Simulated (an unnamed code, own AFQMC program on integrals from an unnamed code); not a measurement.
# AlGeH₂ (doublet): quantum Monte Carlo beside coupled cluster at scale of all distances = 1.000, cc-pVDZ

How near does AFQMC come to the top of the ladder for AlGeH₂ (doublet)?

The runs use the unnamed code, Gaussian basis, and an in-house AFQMC program on its integrals; all values are calculated; cc-pVDZ, frozen cores.

Plan: PBE (unrestricted); r2SCAN (unrestricted); PBE0 (unrestricted); B3LYP (unrestricted); wB97M-V (unrestricted); B2PLYP (unrestricted); CCSD(T) on UHF; CCSDT(Q) on UHF; Phaseless AFQMC, CISD trial on UHF; Phaseless AFQMC, single-determinant trial on UHF; Free-projection AFQMC, CISD trial on UHF; CCSD(T) on ROHF; CCSDT(Q) on ROHF; Phaseless AFQMC, CISD trial on ROHF; Phaseless AFQMC, single-determinant trial on ROHF; Free-projection AFQMC, CISD trial on ROHF.

8 further runs of the same task are left out: 1 for a known fault of the program, 7 that didn't finish. Runs told in other sessions of the task aren't counted.

### 1 The geometry

The geometry derives from a PBE0/def2-TZVP stationary point (not a proven minimum). All distances are scaled together. No spin-orbit coupling is included. The filled d shell of Ge may be among the frozen orbitals whatever the setting's name suggests.

4 atoms, charge 0, spin multiplicity 2.

Atoms are counted from 1 here; the program's logs count them from 0.

Bond lengths: Ge1–Al2 2.514 Å, Al2–H3 1.597 Å, Al2–H4 1.597 Å. Angles: Ge1–Al2–H3 120.6°, Ge1–Al2–H4 120.6°, H3–Al2–H4 118.8°.

Coordinates:

```
Ge    0.0000    0.0000    0.7334
Al    0.0000    0.0000   -1.7808
H     0.0000   -1.3746   -2.5938
H     0.0000    1.3746   -2.5938
```

### 2 PBE (unrestricted)

Contents of in.yaml:

```yaml
crystal:
  periodic: [false, false, false]
  atoms:
    - {symbol: Ge, position_ang: [0.000000, 0.000000, 0.733436]}
    - {symbol: Al, position_ang: [0.000000, 0.000000, -1.780769]}
    - {symbol: H, position_ang: [0.000000, -1.374627, -2.593847]}
    - {symbol: H, position_ang: [0.000000, 1.374627, -2.593847]}
basis:
  gaussian: {orbitals: cc-pVDZ}
magnetization: {spin_polarized: true, initial_magnetization: 1}
hamiltonian: {xc: {name: PBE}}
output: {orbitals: {seedname: orbitals}}
```

On the command line:

```bash
$ dft run in.yaml --threads 1 --pin off --events-out ev --progress --plain --max-ram 1382MiB
```

The program printed:

```text
Functional definition: PBE
  name "PBE"
  cite "Perdew, Burke & Ernzerhof, Phys. Rev. Lett. 77, 3865 (1996) doi:10.1103/PhysRevLett.77.3865"
  parent pbe
  parameter kappa = 0.804
  parameter beta = 0.06672455060314922
  exchange = pbe_x(kappa = kappa, mu = beta*pi^2/3)
  correlation = pbe_c(beta = beta)
595 factors; integrals over basis functions are off by at most 1.0e-3 eV
mean field evaluation 1: about -63131.0733 eV, gradient 1.1e1 eV
mean field evaluation 2: about -63121.0944 eV, gradient 3.0e1 eV
mean field evaluation 4: about -63132.2603 eV, gradient 1.5e0 eV
mean field evaluation 8: about -63132.2775 eV, gradient 2.3e-2 eV
mean field evaluation 16: about -63132.2775 eV, gradient 3.6e-5 eV
mean field evaluation 32: about -63131.0594 eV, gradient 4.2e0 eV
mean field evaluation 64: about -63131.8587 eV, gradient 3.0e-3 eV
mean field evaluation 96: about -63128.7327 eV, gradient 1.1e0 eV
mean field evaluation 128: about -63131.2902 eV, gradient 1.0e-3 eV
mean field -63132.27753189 eV, -2320.0684067024 hartree, gradient 3.6e-6 eV, S^2 0.752256; 17 other end points of the search recorded, 0 dependent functions left out
reference -63132.27756839 eV, -2320.0684080435 hartree; 24, 23 occupied and 31, 32 virtual orbitals, 595 factors
Total energy: -63132.27756839 eV, -2320.0684080435 hartree
```

Wall time 10 s (1 thread of Intel Xeon 6975P-C (Granite Rapids), shared host).

From the report: ⟨S²⟩ of the determinant 0.752 (pure doublet: 0.75).

### 3 r2SCAN (unrestricted)

in.yaml: that of step 2 with these lines changed.

```diff
@@ -10,3 +10,2 @@
 magnetization: {spin_polarized: true, initial_magnetization: 1}
-hamiltonian: {xc: {name: PBE}}
-output: {orbitals: {seedname: orbitals}}
+hamiltonian: {xc: {name: r2SCAN}}
```

Same command.

The program printed, cut to the lines that bear on the results:

```text
Functional definition: r2SCAN
  name "r2SCAN"
  cite "Furness, Kaplan, Ning, Perdew & Sun, J. Phys. Chem. Lett. 11, 8208 (2020) doi:10.1021/acs.jpclett.0c02405"
  cite "Furness, Kaplan, Ning, Perdew & Sun, J. Phys. Chem. Lett. 11, 9248 (2020) doi:10.1021/acs.jpclett.0c03077"
  parent r2scan
[...]
595 factors; integrals over basis functions are off by at most 1.0e-3 eV
[...]
mean field -63143.52261706 eV, -2320.4816559602 hartree, gradient 1.4e-5 eV, S^2 0.999523; 20 other end points of the search recorded, 0 dependent functions left out
reference -63143.52263108 eV, -2320.4816564754 hartree; 24, 23 occupied and 31, 32 virtual orbitals, 595 factors
Total energy: -63143.52263108 eV, -2320.4816564754 hartree
```

Run time: 26 s. Hardware: 1 thread of Intel Xeon 6975P-C (Granite Rapids), shared host.

From the report: ⟨S²⟩ of the determinant 1.000 (pure doublet: 0.75).

### 4 PBE0 (unrestricted)

in.yaml: that of step 3 with these lines changed.

```diff
@@ -10,2 +10,3 @@
 magnetization: {spin_polarized: true, initial_magnetization: 1}
-hamiltonian: {xc: {name: r2SCAN}}
+hamiltonian: {xc: {name: PBE0}}
+output: {orbitals: {seedname: orbitals}}
```

Same command.

The program printed, cut to the lines that bear on the results:

```text
Functional definition: PBE0
  name "PBE0"
  cite "Adamo & Barone, J. Chem. Phys. 110, 6158 (1999) doi:10.1063/1.478522"
  cite "Perdew, Burke & Ernzerhof, Phys. Rev. Lett. 77, 3865 (1996) doi:10.1103/PhysRevLett.77.3865"
  parent pbe
[...]
595 factors; integrals over basis functions are off by at most 1.0e-3 eV
[...]
mean field -63134.43093216 eV, -2320.1475427027 hartree, gradient 3.8e-6 eV, S^2 0.752831; 3 other end points of the search recorded, 0 dependent functions left out
reference -63134.43095980 eV, -2320.1475437182 hartree; 24, 23 occupied and 31, 32 virtual orbitals, 595 factors
Total energy: -63134.43095980 eV, -2320.1475437182 hartree
```

It took 2.7 s on 1 thread of Intel Xeon 6975P-C (Granite Rapids), shared host.

From the report: ⟨S²⟩ of the determinant 0.753 (pure doublet: 0.75).

### 5 B3LYP (unrestricted)

in.yaml: that of step 4 with these lines changed.

```diff
@@ -10,3 +10,2 @@
 magnetization: {spin_polarized: true, initial_magnetization: 1}
-hamiltonian: {xc: {name: PBE0}}
-output: {orbitals: {seedname: orbitals}}
+hamiltonian: {xc: {name: B3LYP}}
```

The command is unchanged.

The program printed, cut to the lines that bear on the results:

```text
Functional definition: B3LYP
  name "B3LYP"
  cite "Stephens, Devlin, Chabalowski & Frisch, J. Phys. Chem. 98, 11623 (1994) doi:10.1021/j100096a001"
  cite "Becke, Phys. Rev. A 38, 3098 (1988) doi:10.1103/PhysRevA.38.3098"
  cite "Lee, Yang & Parr, Phys. Rev. B 37, 785 (1988) doi:10.1103/PhysRevB.37.785"
  cite "Vosko, Wilk & Nusair, Can. J. Phys. 58, 1200 (1980) doi:10.1139/p80-159"
[...]
595 factors; integrals over basis functions are off by at most 1.0e-3 eV
[...]
mean field -63146.72299857 eV, -2320.5992678114 hartree, gradient 6.9e-6 eV, S^2 0.751743; 7 other end points of the search recorded, 0 dependent functions left out
reference -63146.72322162 eV, -2320.5992760082 hartree; 24, 23 occupied and 31, 32 virtual orbitals, 595 factors
Total energy: -63146.72322162 eV, -2320.5992760082 hartree
```

It took 4 s on 1 thread of Intel Xeon 6975P-C (Granite Rapids), shared host.

From the report: ⟨S²⟩ of the determinant 0.752 (pure doublet: 0.75).

### 6 wB97M-V (unrestricted)

in.yaml: that of step 5 with these lines changed.

```diff
@@ -10,2 +10,3 @@
 magnetization: {spin_polarized: true, initial_magnetization: 1}
-hamiltonian: {xc: {name: B3LYP}}
+hamiltonian: {xc: {name: wB97M-V}}
+output: {orbitals: {seedname: orbitals}}
```

Launched as before.

The program printed, cut to the lines that bear on the results:

```text
Functional definition: wB97M-V
  name "wB97M-V"
  cite "Mardirossian & Head-Gordon, J. Chem. Phys. 144, 214110 (2016) doi:10.1063/1.4952647"
  cite "Becke, J. Chem. Phys. 107, 8554 (1997) doi:10.1063/1.475007"
  cite "Vydrov & Van Voorhis, J. Chem. Phys. 133, 244103 (2010) doi:10.1063/1.3521275"
  # Of w^i u^j: cxij and so on, Table III.
[...]
  gx(w, u) = 1 - cx + cx01*u + cx10*w
  gss(w, u) = css00 + css04*u^4 + css10*w + css20*w^2 + css43*w^4*u^3
  gos(w, u) = cos00 + cos10*w + (cos20 + cos21*u)*w^2 + (cos60 + cos61*u)*w^6
[...]
      + integral(e_c_pw_mod_opposite_spin*gos(b97_w_opposite, b97_u_opposite)) + vv10(b, c)
595 factors; integrals over basis functions are off by at most 1.0e-3 eV
186 factors; integrals over basis functions are off by at most 6.3e-6 eV
[...]
mean field -63141.02268409 eV, -2320.3897851179 hartree, gradient 3.1e-6 eV, S^2 0.751888; 3 other end points of the search recorded, 0 dependent functions left out
reference -63141.02272617 eV, -2320.3897866644 hartree; 24, 23 occupied and 31, 32 virtual orbitals, 595 factors
Total energy: -63141.02272617 eV, -2320.3897866644 hartree
```

Run time: 9 s. Hardware: 1 thread of Intel Xeon 6975P-C (Granite Rapids), shared host; peak memory 0.28 GiB.

From the report: ⟨S²⟩ of the determinant 0.752 (pure doublet: 0.75).

### 7 B2PLYP (unrestricted)

in.yaml: that of step 6 with these lines changed.

```diff
@@ -10,3 +10,3 @@
 magnetization: {spin_polarized: true, initial_magnetization: 1}
-hamiltonian: {xc: {name: wB97M-V}}
-output: {orbitals: {seedname: orbitals}}
+hamiltonian: {xc: {name: B2PLYP}}
+correlation: {electrons: outside_noble_gas}
```

The command is unchanged.

The program printed, cut to the lines that bear on the results:

```text
Functional definition: B2PLYP
  name "B2PLYP"
  cite "Grimme, J. Chem. Phys. 124, 034108 (2006) doi:10.1063/1.2148954"
  cite "Becke, Phys. Rev. A 38, 3098 (1988) doi:10.1103/PhysRevA.38.3098"
  cite "Lee, Yang & Parr, Phys. Rev. B 37, 785 (1988) doi:10.1103/PhysRevB.37.785"
[...]
595 factors; integrals over basis functions are off by at most 1.0e-3 eV
[...]
mean field -63128.90703579 eV, -2319.9445432552 hartree, gradient 2.4e-6 eV, S^2 0.766814; 8 other end points of the search recorded, 0 dependent functions left out
19 core orbitals not correlated: weight in the atoms' cores, before any rotation towards them, 1.000 or more for the frozen orbitals, at most 0.000 for the correlated occupied ones
reference -63128.90717736 eV, -2319.9445484578 hartree; 5, 4 occupied and 31, 32 virtual orbitals, 595 factors
second order -4.14979199 eV of doubles, -0.00000000 eV of singles
Total energy: -63130.02762120 eV, -2319.9857240094 hartree
```

It took 6.5 s on 1 thread of Intel Xeon 6975P-C (Granite Rapids), shared host.

From the report: ⟨S²⟩ of the determinant 0.767 (pure doublet: 0.75).

### 8 CCSD(T) on UHF

in.yaml: that of step 7 with these lines changed.

```diff
@@ -10,3 +10,2 @@
 magnetization: {spin_polarized: true, initial_magnetization: 1}
-hamiltonian: {xc: {name: B2PLYP}}
-correlation: {electrons: outside_noble_gas}
+correlation: {method: ccsd_t, electrons: outside_noble_gas, hamiltonian_folder: ham}
```

Same command.

The program printed, cut to the lines that bear on the results:

```text
Functional definition: HF
  name "HF"
  cite "Fock, Z. Phys. 61, 126 (1930) doi:10.1007/BF01340294"
  parent pbe
[...]
595 factors; integrals over basis functions are off by at most 1.0e-3 eV
[...]
mean field -63085.98329622 eV, -2318.3671249207 hartree, gradient 2.1e-6 eV, S^2 1.156632; 31 other end points of the search recorded, 0 dependent functions left out
determinant -63085.98329622 eV, -2318.3671249207 hartree, with singles and doubles -63090.07508959 eV, -2318.5174955535 hartree
determinant -63085.77836852 eV, -2318.3595939665 hartree, with singles and doubles -63089.73097711 eV, -2318.5048496533 hartree
determinant -63085.60062747 eV, -2318.3530621034 hartree, with singles and doubles -63089.77690966 eV, -2318.5065376433 hartree
determinant -63085.18656313 eV, -2318.3378455197 hartree, with singles and doubles -63089.13508580 eV, -2318.4829510515 hartree
[...]
determinant -63085.98329622 eV, -2318.3671249207 hartree, with singles and doubles -63090.11656528 eV, -2318.5190197571 hartree
determinant -63085.77836852 eV, -2318.3595939665 hartree, with singles and doubles -63089.75810466 eV, -2318.5058465723 hartree
determinant -63085.60062747 eV, -2318.3530621034 hartree, with singles and doubles -63089.77710679 eV, -2318.5065448877 hartree
determinant -63085.91575721 eV, -2318.3646429080 hartree, with singles and doubles -63090.13010385 eV, -2318.5195172902 hartree
19 core orbitals not correlated: weight in the atoms' cores, before any rotation towards them, 1.000 or more for the frozen orbitals, at most 0.000 for the correlated occupied ones
reference -63085.98329622 eV, -2318.3671249207 hartree; 5, 4 occupied and 31, 32 virtual orbitals, 595 factors
second order -3.04165982 eV of doubles, -0.00000000 eV of singles
cycle   1  -4.13327173 eV  change   -2.7e-6 eV  update   2.4e-6
perturbative correction -0.10754305 eV, -0.0039521343 hartree
Total energy: -63090.22411100 eV, -2318.5229719893 hartree
```

Wall time 27 s (1 thread of Intel Xeon 6975P-C (Granite Rapids), shared host).

From the report: ⟨S²⟩ of the determinant 1.157 (pure doublet: 0.75); correlation -4.2408 eV; T1 0.088; largest double amplitude 0.08.

This run also writes the integrals to the folder ham.

### 9 CCSDT(Q) on UHF

in.yaml: that of step 8 with these lines changed.

```diff
@@ -10,2 +10,2 @@
 magnetization: {spin_polarized: true, initial_magnetization: 1}
-correlation: {method: ccsd_t, electrons: outside_noble_gas, hamiltonian_folder: ham}
+correlation: {method: ccsdt_q, electrons: outside_noble_gas}
```

The command is unchanged.

The program printed, cut to the lines that bear on the results:

```text
Functional definition: HF
  name "HF"
  cite "Fock, Z. Phys. 61, 126 (1930) doi:10.1007/BF01340294"
  parent pbe
[...]
1050 factors; integrals over basis functions are off by at most 2.1e-7 eV
[...]
mean field -63085.98334335 eV, -2318.3671266528 hartree, gradient 1.2e-6 eV, S^2 1.156635; 30 other end points of the search recorded, 0 dependent functions left out
determinant -63085.98334335 eV, -2318.3671266528 hartree, with singles and doubles -63090.07513329 eV, -2318.5174971597 hartree
determinant -63085.77841674 eV, -2318.3595957387 hartree, with singles and doubles -63089.73102449 eV, -2318.5048513943 hartree
determinant -63085.60067149 eV, -2318.3530637213 hartree, with singles and doubles -63089.77695591 eV, -2318.5065393430 hartree
determinant -63085.18661425 eV, -2318.3378473983 hartree, with singles and doubles -63089.13513200 eV, -2318.4829527492 hartree
[...]
determinant -63085.77841674 eV, -2318.3595957387 hartree, with singles and doubles -63089.75815985 eV, -2318.5058486004 hartree
determinant -63085.60067149 eV, -2318.3530637213 hartree, with singles and doubles -63089.77715319 eV, -2318.5065465930 hartree
determinant -63085.91580341 eV, -2318.3646446058 hartree, with singles and doubles -63090.13014940 eV, -2318.5195189644 hartree
19 core orbitals not correlated: weight in the atoms' cores, before any rotation towards them, 1.000 or more for the frozen orbitals, at most 0.000 for the correlated occupied ones
reference -63085.98334335 eV, -2318.3671266528 hartree; 5, 4 occupied and 31, 32 virtual orbitals, 1050 factors
second order -3.04169559 eV of doubles, -0.00000000 eV of singles
cycle   1  -3.71348572 eV  change   -6.7e-1 eV  update   8.3e-2
[...]
cycle  38  -4.27657706 eV  change   -2.3e-7 eV  update   2.0e-7
perturbative correction -0.00630672 eV, -0.0002317676 hartree
Total energy: -63090.26622713 eV, -2318.5245197285 hartree
```

It took 50 s on 1 thread of Intel Xeon 6975P-C (Granite Rapids), shared host; peak memory 0.28 GiB.

From the report: ⟨S²⟩ of the determinant 1.157 (pure doublet: 0.75); correlation -4.2829 eV; T1 0.100; largest double amplitude 0.10.

### 10 Phaseless AFQMC, CISD trial on UHF

It reads the integrals that the CCSD(T) run on this determinant wrote.

On the command line:

```bash
$ afqmc ham --method phaseless --trial cisd --walkers 60 --populations 1 --least-time 40 --time-step 0.005 --steps-per-block 50 --equilibration-blocks 28 --max-blocks 300 --target-error 0.00036 --factor-cut 1e-05 --start spin_pure --seed 7578 --release-times 0.24,0.51,0.99,1.62,2.4 --release-step 0.03 --release-every 4 --taylor-order 6
```

The program printed:

```text
orbitals 36  electrons 5 4  factors 271 of 595
reference energy -2318.36712492 Eh
CCSD correlation -0.15189477 Eh in 19 cycles, weight of the determinant in the CISD state 0.7684
energy of the start -2318.500886 Eh
 block  time / (1/Eh)  mean weight  energy / Eh
     1     0.250  0.9987  -2318.505083
     2     0.500  0.9986  -2318.510082
     3     0.750  1.0015  -2318.515605
     4     1.000  1.0007  -2318.516023
     5     1.250  0.9995  -2318.517119
     6     1.500  1.0004  -2318.520319
     7     1.750  1.0007  -2318.519695
     8     2.000  1.0007  -2318.521942
     9     2.250  0.9993  -2318.523941
    10     2.500  1.0011  -2318.521968
    17     4.250  0.9980  -2318.521750
    25     6.250  0.9988  -2318.526221
    33     8.250  0.9994  -2318.521499
    41    10.250  0.9996  -2318.522323
    49    12.250  0.9998  -2318.520481
    57    14.250  0.9982  -2318.525212
    65    16.250  0.9989  -2318.523174
    73    18.250  0.9997  -2318.521091
    81    20.250  1.0011  -2318.523420
    89    22.250  1.0003  -2318.523728
    97    24.250  1.0014  -2318.522049
   105    26.250  0.9984  -2318.524513
   113    28.250  1.0006  -2318.527296
   121    30.250  0.9988  -2318.522814
   129    32.250  0.9991  -2318.528058
   137    34.250  0.9995  -2318.521871
   145    36.250  0.9999  -2318.521104
   153    38.250  0.9969  -2318.522953
   161    40.250  1.0016  -2318.520744
   169    42.250  1.0001  -2318.518239
   177    44.250  1.0012  -2318.519021
   185    46.250  1.0008  -2318.529132
   193    48.250  0.9984  -2318.522414
   201    50.250  1.0018  -2318.521786
   209    52.250  1.0005  -2318.521227
   217    54.250  0.9984  -2318.523570
   225    56.250  0.9980  -2318.522544
   233    58.250  1.0000  -2318.521617
   241    60.250  0.9995  -2318.527829
   249    62.250  1.0007  -2318.522798
   257    64.250  1.0003  -2318.527782
   265    66.250  0.9976  -2318.521284
   273    68.250  0.9982  -2318.522145
   281    70.250  0.9996  -2318.516321
   289    72.250  1.0021  -2318.533127
   297    74.250  0.9992  -2318.530796
   305    76.250  0.9996  -2318.525042
   313    78.250  1.0006  -2318.523992
   321    80.250  0.9990  -2318.520866
blocks merged  error / Eh  count
     1  0.000215  300
     2  0.000269  150
     4  0.000338  75
     8  0.000380  37
    16  0.000442  18
    32  0.000339  9
released: time / (1/Eh)  energy / Eh  error  mean overlap
  0.24  -2318.524148  0.000709  1.0113
  0.51  -2318.524512  0.000647  1.0113
  0.99  -2318.524606  0.000777  1.0190
  1.62  -2318.524691  0.000578  1.0171
  2.40  -2318.525476  0.000811  0.9974
energy -2318.523890 +/- 0.000442 Eh
```

Hardware: 1 thread of Intel Xeon 6975P-C (Granite Rapids), shared host.

Energy -63090.2491 ± 0.0120 eV. Caveats: constraint bias not in the error.

### 11 Phaseless AFQMC, single-determinant trial on UHF

It reads the integrals that the CCSD(T) run on this determinant wrote.

On the command line:

```bash
$ afqmc ham --method phaseless --trial hf --walkers 120 --populations 1 --least-time 40 --time-step 0.005 --steps-per-block 20 --equilibration-blocks 112 --max-blocks 600 --target-error 0.00108 --factor-cut 1e-05 --start spin_pure --seed 5745 --taylor-order 6
```

The program printed:

```text
orbitals 36  electrons 5 4  factors 271 of 595
reference energy -2318.36712492 Eh
CCSD correlation -0.15189477 Eh in 19 cycles, weight of the determinant in the CISD state 0.7684
energy of the start -2318.369825 Eh
 block  time / (1/Eh)  mean weight  energy / Eh
     1     0.100  1.0011  -2318.391217
     2     0.200  0.9998  -2318.409810
     3     0.300  1.0005  -2318.425865
     4     0.400  1.0005  -2318.439461
     5     0.500  1.0004  -2318.451255
     6     0.600  1.0016  -2318.456131
     7     0.700  1.0010  -2318.463094
     8     0.800  0.9996  -2318.465454
     9     0.900  1.0002  -2318.472322
    10     1.000  0.9996  -2318.482030
    18     1.800  0.9994  -2318.501342
    35     3.500  0.9989  -2318.517716
    52     5.200  0.9999  -2318.541080
    69     6.900  0.9996  -2318.526726
    86     8.600  0.9994  -2318.528159
   103    10.300  0.9992  -2318.526402
   120    12.000  1.0020  -2318.539319
   137    13.700  1.0021  -2318.525218
   154    15.400  1.0000  -2318.518008
   171    17.100  0.9996  -2318.518956
   188    18.800  1.0016  -2318.533880
   205    20.500  1.0000  -2318.501615
   222    22.200  1.0005  -2318.525123
   239    23.900  1.0003  -2318.532686
   256    25.600  1.0000  -2318.530047
   273    27.300  1.0012  -2318.529820
   290    29.000  0.9991  -2318.527769
   307    30.700  1.0002  -2318.520803
   324    32.400  0.9991  -2318.531675
   341    34.100  1.0005  -2318.552278
   358    35.800  1.0006  -2318.520611
   375    37.500  1.0022  -2318.518525
   392    39.200  0.9988  -2318.522732
   409    40.900  1.0007  -2318.514552
   426    42.600  0.9991  -2318.548099
   443    44.300  0.9991  -2318.511678
   460    46.000  1.0017  -2318.524804
   477    47.700  1.0011  -2318.514799
   494    49.400  1.0005  -2318.525602
   511    51.100  1.0019  -2318.523422
   528    52.800  0.9995  -2318.519592
   545    54.500  0.9995  -2318.514114
   562    56.200  1.0003  -2318.527535
   579    57.900  1.0006  -2318.542352
   596    59.600  1.0001  -2318.504409
   613    61.300  1.0001  -2318.528647
   630    63.000  0.9997  -2318.523524
   647    64.700  0.9995  -2318.520263
   664    66.400  1.0002  -2318.528933
   681    68.100  1.0006  -2318.529803
   698    69.800  1.0001  -2318.522712
blocks merged  error / Eh  count
     1  0.000375  600
     2  0.000494  300
     4  0.000655  150
     8  0.000837  75
    16  0.000996  37
    32  0.001283  18
    64  0.001032  9
energy -2318.523565 +/- 0.001283 Eh
```

Energy -63090.2402 ± 0.0349 eV. The run doesn't count as converged. Caveats: constraint bias not in the error; error not settled.

(Part 1 of 2 ends here.)
